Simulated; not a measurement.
# FGeH₂N: functionals against CCSD(T) at one geometry

Aim: energy, forces and dipole at a structure displaced at random from a GFN2-xTB minimum, from CCSD(T) and from density functionals.

Program: an electronic-structure code, Gaussian basis. Level of theory: single points in def2-TZVPP. These are calculated values, not measurements.

Correlated methods freeze the cores. Filled d shells of the heavier atoms are correlated.

### Step 1. Starting geometry

SMILES `[NH2][Ge][F]`, 5 atoms, charge 0, spin multiplicity 1.

Atoms are counted from 1 here; the program's logs count them from 0.

Bond lengths: N1–Ge2 1.986 Å, N1–H4 1.246 Å, N1–H5 0.901 Å, Ge2–F3 1.954 Å. Angles: Ge2–N1–H4 113.7°, Ge2–N1–H5 128.0°, H4–N1–H5 114.4°, N1–Ge2–F3 84.7°.

Coordinates:

```xyz
5

N    -0.4206    0.2873   -0.3154
Ge    0.4957   -0.3654    1.3218
F     1.6599   -1.3137    0.0712
H    -1.2732    1.1683   -0.0950
H    -0.1223    0.2616   -1.1651
```

### Step 2. CCSD(T)/def2-TZVPP

Input file run/in.yaml:

```yaml
crystal:
  periodic: [false, false, false]
  atoms:
    - {symbol: N, position_ang: [-0.420600, 0.287300, -0.315400]}
    - {symbol: Ge, position_ang: [0.495700, -0.365400, 1.321800]}
    - {symbol: F, position_ang: [1.659900, -1.313700, 0.071200]}
    - {symbol: H, position_ang: [-1.273200, 1.168300, -0.095000]}
    - {symbol: H, position_ang: [-0.122300, 0.261600, -1.165100]}
basis:
  gaussian: {orbitals: def2-TZVPP}
correlation: {method: ccsd_t}
output: {forces: true}
```

The command line of these runs was not kept.

Standard output:

```text
Functional definition: HF
  name "HF"
  cite "Fock, Z. Phys. 61, 126 (1930) doi:10.1007/BF01340294"
  parent pbe
  exchange = exact_x
  correlation = 0
876 factors; integrals over basis functions are off by at most 7.8e-4 eV
mean field evaluation 1: about -60688.9261 eV, gradient 4.9e1 eV
mean field evaluation 2: about -60688.9992 eV, gradient 4.9e1 eV
mean field evaluation 4: about -60694.0560 eV, gradient 3.0e0 eV
mean field evaluation 8: about -60694.1207 eV, gradient 4.3e-1 eV
mean field evaluation 16: about -60694.1217 eV, gradient 2.3e-6 eV
mean field -60694.12167167 eV, -2230.4678314807 hartree, gradient 2.3e-6 eV, S^2 0.000000; 0 other end points of the search recorded, 0 dependent functions left out
11 core orbitals not correlated: weight in the atoms' cores, before any rotation towards them, 1.000 or more for the frozen orbitals, at most 0.000 for the correlated occupied ones
reference -60694.12167167 eV, -2230.4678314807 hartree; 14, 14 occupied and 113, 113 virtual orbitals, 876 factors
second order -19.26952421 eV of doubles, -0.00000000 eV of singles
cycle   1  -18.69324842 eV  change    5.8e-1 eV  update   1.3e-1
cycle   2  -19.24351945 eV  change   -5.5e-1 eV  update   4.7e-2
cycle   3  -19.40351480 eV  change   -1.6e-1 eV  update   2.7e-2
cycle   4  -19.38981508 eV  change    1.4e-2 eV  update   9.9e-3
cycle   5  -19.38084406 eV  change    9.0e-3 eV  update   5.0e-3
cycle   6  -19.38413559 eV  change   -3.3e-3 eV  update   2.6e-3
cycle   7  -19.38420616 eV  change   -7.1e-5 eV  update   8.7e-4
cycle   8  -19.38362555 eV  change    5.8e-4 eV  update   4.3e-4
cycle   9  -19.38370507 eV  change   -8.0e-5 eV  update   1.8e-4
cycle  10  -19.38380332 eV  change   -9.8e-5 eV  update   7.0e-5
cycle  11  -19.38373023 eV  change    7.3e-5 eV  update   3.1e-5
cycle  12  -19.38375331 eV  change   -2.3e-5 eV  update   1.3e-5
cycle  13  -19.38375983 eV  change   -6.5e-6 eV  update   5.2e-6
perturbative correction -0.77466125 eV, -0.0284682760 hartree
the calculation of the forces begins
Total energy: -60714.28009276 eV, -2231.2086397917 hartree
Atom 0 at    -0.420600     0.287300    -0.315400 Å, force    -4.976223     3.099786    10.847271 eV/Å
Atom 1 at     0.495700    -0.365400     1.321800 Å, force     0.435606    -0.525365    -5.079473 eV/Å
Atom 2 at     1.659900    -1.313700     0.071200 Å, force    -1.398368     1.182134     2.162307 eV/Å
Atom 3 at    -1.273200     1.168300    -0.095000 Å, force     3.545693    -3.613923    -1.252621 eV/Å
Atom 4 at    -0.122300     0.261600    -1.165100 Å, force     2.393292    -0.142632    -6.677484 eV/Å
Dipole moment:    -0.410185     0.458063     0.354458 e Å
```

Wall time 68 s (4 threads, shared host); peak memory 1.4 GiB.

### Step 3. PBE0-D4/def2-TZVPP

Edit run/in.yaml of step 2 so:

```diff
@@ -10,3 +10,3 @@
   gaussian: {orbitals: def2-TZVPP}
-correlation: {method: ccsd_t}
-output: {forces: true}
+hamiltonian: {xc: pbe0, dispersion: d4}
+output: {forces: true, orbitals: {seedname: orbitals}}
```

The log in run was not kept; the run's report gives a total energy of -60747.870786 eV.

It took 1.1 s on 4 threads, shared host; peak memory 0.23 GiB.

### Step 4. wB97M-V/def2-TZVPP

Edit run/in.yaml of step 3 so:

```diff
@@ -10,3 +10,3 @@
   gaussian: {orbitals: def2-TZVPP}
-hamiltonian: {xc: pbe0, dispersion: d4}
-output: {forces: true, orbitals: {seedname: orbitals}}
+hamiltonian: {xc: {name: wB97M-V}}
+output: {forces: true}
```

The log in run was not kept; the run's report gives a total energy of -60755.063788 eV.

Wall time 3.5 s (4 threads, shared host); peak memory 0.31 GiB.

### Step 5. r2SCAN-D4/def2-TZVPP

Edit run/in.yaml of step 4 so:

```diff
@@ -10,3 +10,3 @@
   gaussian: {orbitals: def2-TZVPP}
-hamiltonian: {xc: {name: wB97M-V}}
+hamiltonian: {xc: r2scan, dispersion: d4}
 output: {forces: true}
```

The log in run was not kept; the run's report gives a total energy of -60757.165617 eV.

Wall time 1.8 s (4 threads, shared host); peak memory 0.15 GiB.

### Step 6. PBE-D4/def2-TZVPP

Edit run/in.yaml of step 5 so:

```diff
@@ -10,3 +10,3 @@
   gaussian: {orbitals: def2-TZVPP}
-hamiltonian: {xc: r2scan, dispersion: d4}
+hamiltonian: {xc: pbe, dispersion: d4}
 output: {forces: true}
```

Standard output:

```text
Functional definition: PBE
  name "PBE"
  cite "Perdew, Burke & Ernzerhof, Phys. Rev. Lett. 77, 3865 (1996) doi:10.1103/PhysRevLett.77.3865"
[... 1 set-up line as earlier in the session ...]
  parameter kappa = 0.804
  parameter beta = 0.06672455060314922
  exchange = pbe_x(kappa = kappa, mu = beta*pi^2/3)
  correlation = pbe_c(beta = beta)
787 factors; their error is unknown
mean field evaluation 1: about -60731.4840 eV, gradient 9.0e1 eV
mean field evaluation 2: about -60606.6192 eV, gradient 2.2e2 eV
mean field evaluation 4: about -60743.8529 eV, gradient 4.1e1 eV
mean field evaluation 8: about -60746.7745 eV, gradient 4.7e-1 eV
mean field evaluation 16: about -60746.7617 eV, gradient 9.9e-5 eV
mean field -60746.76166424 eV, -2232.4023155271 hartree, gradient 2.3e-5 eV, S^2 0.000000; 0 other end points of the search recorded, 0 dependent functions left out
the calculation of the forces begins
reference -60746.76169240 eV, -2232.4023165616 hartree; 25, 25 occupied and 113, 113 virtual orbitals, 787 factors
Total energy: -60746.83487808 eV, -2232.4050060860 hartree
Atom 0 at    -0.420600     0.287300    -0.315400 Å, force    -5.120774     3.125008    10.619008 eV/Å
Atom 1 at     0.495700    -0.365400     1.321800 Å, force     0.304431    -0.407202    -4.117947 eV/Å
Atom 2 at     1.659900    -1.313700     0.071200 Å, force    -0.990539     0.852422     1.712884 eV/Å
Atom 3 at    -1.273200     1.168300    -0.095000 Å, force     3.329994    -3.407657    -1.220462 eV/Å
Atom 4 at    -0.122300     0.261600    -1.165100 Å, force     2.476888    -0.162570    -6.993483 eV/Å
Dipole moment:    -0.395908     0.440890     0.312540 e Å
```

It took 0.8 s on 4 threads, shared host; peak memory 0.14 GiB.

### Step 7. B97M-V/def2-TZVPP

Edit run/in.yaml of step 6 so:

```diff
@@ -10,3 +10,3 @@
   gaussian: {orbitals: def2-TZVPP}
-hamiltonian: {xc: pbe, dispersion: d4}
+hamiltonian: {xc: {name: B97M-V}}
 output: {forces: true}
```

The log in run was not kept; the run's report gives a total energy of -60747.402105 eV.

Run time: 3.2 s. Hardware: 4 threads, shared host; peak memory 0.19 GiB.

### Step 8. wB97X-V/def2-TZVPP

Edit run/in.yaml of step 7 so:

```diff
@@ -10,3 +10,3 @@
   gaussian: {orbitals: def2-TZVPP}
-hamiltonian: {xc: {name: B97M-V}}
+hamiltonian: {xc: {name: wB97X-V}}
 output: {forces: true}
```

Standard output:

```text
Functional definition: wB97X-V
  name "wB97X-V"
  cite "Mardirossian & Head-Gordon, Phys. Chem. Chem. Phys. 16, 9904 (2014) doi:10.1039/C3CP54374A"
  cite "Becke, J. Chem. Phys. 107, 8554 (1997) doi:10.1063/1.475007"
  cite "Vydrov & Van Voorhis, J. Chem. Phys. 133, 244103 (2010) doi:10.1063/1.3521275"
  parameter omega = 0.3/bohr
  parameter cx = 0.167
  parameter cx1 = 0.603
  parameter cx2 = 1.194
  parameter css0 = 0.556
  parameter css1 = -0.257
  parameter cos0 = 1.219
  parameter cos1 = -1.850
  parameter b = 6.0
  parameter c = 0.01
  exchange = spin_sum(e_x_unif_sr(omega)*poly(b97_u_x, 1 - cx, cx1, cx2)) + cx*exact_x_sr(omega) + exact_x_lr(omega)
  correlation = spin_sum(e_c_pw_same_spin*poly(b97_u_same, css0, css1))
      + integral(e_c_pw_opposite_spin*poly(b97_u_opposite, cos0, cos1)) + vv10(b, c)
818 factors; their error is unknown
162 factors; integrals over basis functions are off by at most 2.1e-5 eV
mean field evaluation 1: about -60744.1980 eV, gradient 6.6e1 eV
mean field evaluation 2: about -60734.2389 eV, gradient 9.8e1 eV
mean field evaluation 4: about -60752.4062 eV, gradient 2.1e0 eV
mean field evaluation 8: about -60752.4131 eV, gradient 1.1e-1 eV
mean field evaluation 16: about -60752.6003 eV, gradient 1.0e-4 eV
mean field -60752.60030630 eV, -2232.6168816651 hartree, gradient 4.2e-5 eV, S^2 0.000000; 0 other end points of the search recorded, 0 dependent functions left out
the calculation of the forces begins
reference -60752.60030493 eV, -2232.6168816145 hartree; 25, 25 occupied and 113, 113 virtual orbitals, 818 factors
Total energy: -60752.60030493 eV, -2232.6168816145 hartree
Atom 0 at    -0.420600     0.287300    -0.315400 Å, force    -5.076073     3.242797    11.064826 eV/Å
Atom 1 at     0.495700    -0.365400     1.321800 Å, force     0.340550    -0.468726    -5.184381 eV/Å
Atom 2 at     1.659900    -1.313700     0.071200 Å, force    -1.348442     1.148592     2.134787 eV/Å
Atom 3 at    -1.273200     1.168300    -0.095000 Å, force     3.683184    -3.762044    -1.310320 eV/Å
Atom 4 at    -0.122300     0.261600    -1.165100 Å, force     2.400781    -0.160619    -6.704912 eV/Å
Dipole moment:    -0.398346     0.453445     0.403778 e Å
```

Wall time 3 s (4 threads, shared host); peak memory 0.29 GiB.

### Step 9. The levels compared

```tsv
method	RMS force component (eV/Å)	RMS error against CCSD(T) (eV/Å)	angle to CCSD(T) forces (°)	dipole (D)
CCSD(T)	4.194	reference	reference	3.41
PBE0-D4	4.213	0.086	1.1	3.46
wB97M-V	4.197	0.070	1.0	3.51
r2SCAN-D4	4.154	0.091	1.1	3.30
PBE-D4	4.081	0.337	4.4	3.22
B97M-V	4.103	0.127	1.2	3.28
wB97X-V	4.272	0.100	0.8	3.49
```

Energy less the free neutral atoms in their ground states at the same level (atoms from separate runs):

```tsv
method	rung	energy less atoms (kJ/mol)	from CCSD(T) (kJ/mol)
PBE-D4	GGA	-1582.5	-133.6
r2SCAN-D4	meta-GGA	-1503.9	-55.0
B97M-V	meta-GGA	-1509.8	-60.9
PBE0-D4	hybrid	-1485.6	-36.7
wB97X-V	range-separated hybrid	-1514.6	-65.7
wB97M-V	range-separated hybrid	-1510.7	-61.8
Hartree-Fock	wavefunction	-873.4	+575.5
MP2	wavefunction	-1486.1	-37.2
CCSD	wavefunction	-1405.8	+43.1
CCSD(T)	wavefunction	-1448.9	0
```

What each level took, beside its miss in the forces (shared host):

```tsv
method	time	RMS force error (eV/Å)
CCSD(T)	68 s	0
PBE0-D4	1.1 s	0.086
wB97M-V	3.5 s	0.070
r2SCAN-D4	1.8 s	0.091
PBE-D4	0.8 s	0.337
B97M-V	3.2 s	0.127
wB97X-V	3 s	0.100
```

### Step 10. Outcome

| quantity | value |
| --- | --- |
| energy less free atoms, CCSD(T)/def2-TZVPP | -1448.9 kJ/mol |
| RMS force component | 4.081 to 4.272 eV/Å over the methods |
| RMS force error | PBE0-D4 0.086, wB97M-V 0.070, r2SCAN-D4 0.091, PBE-D4 0.337, B97M-V 0.127, wB97X-V 0.100 eV/Å |
| HOMO and LUMO, PBE0-D4 | -7.56 and -2.30 eV |
| T1 diagnostic | 0.019 |

**Reading.** Against CCSD(T) the functionals' energies less atoms differ by -133.6 to -36.7 kJ/mol, PBE-D4 by -133.6 kJ/mol. CCSD(T) in triple zeta still lacks some correlation energy of the bonds, so part of these gaps is its own basis error and they don't rank the functionals. On forces the order runs from wB97M-V to PBE-D4. Frozen-core CCSD(T) forces in triple zeta carry basis errors of their own, and this is one geometry, so small gaps rank nothing.
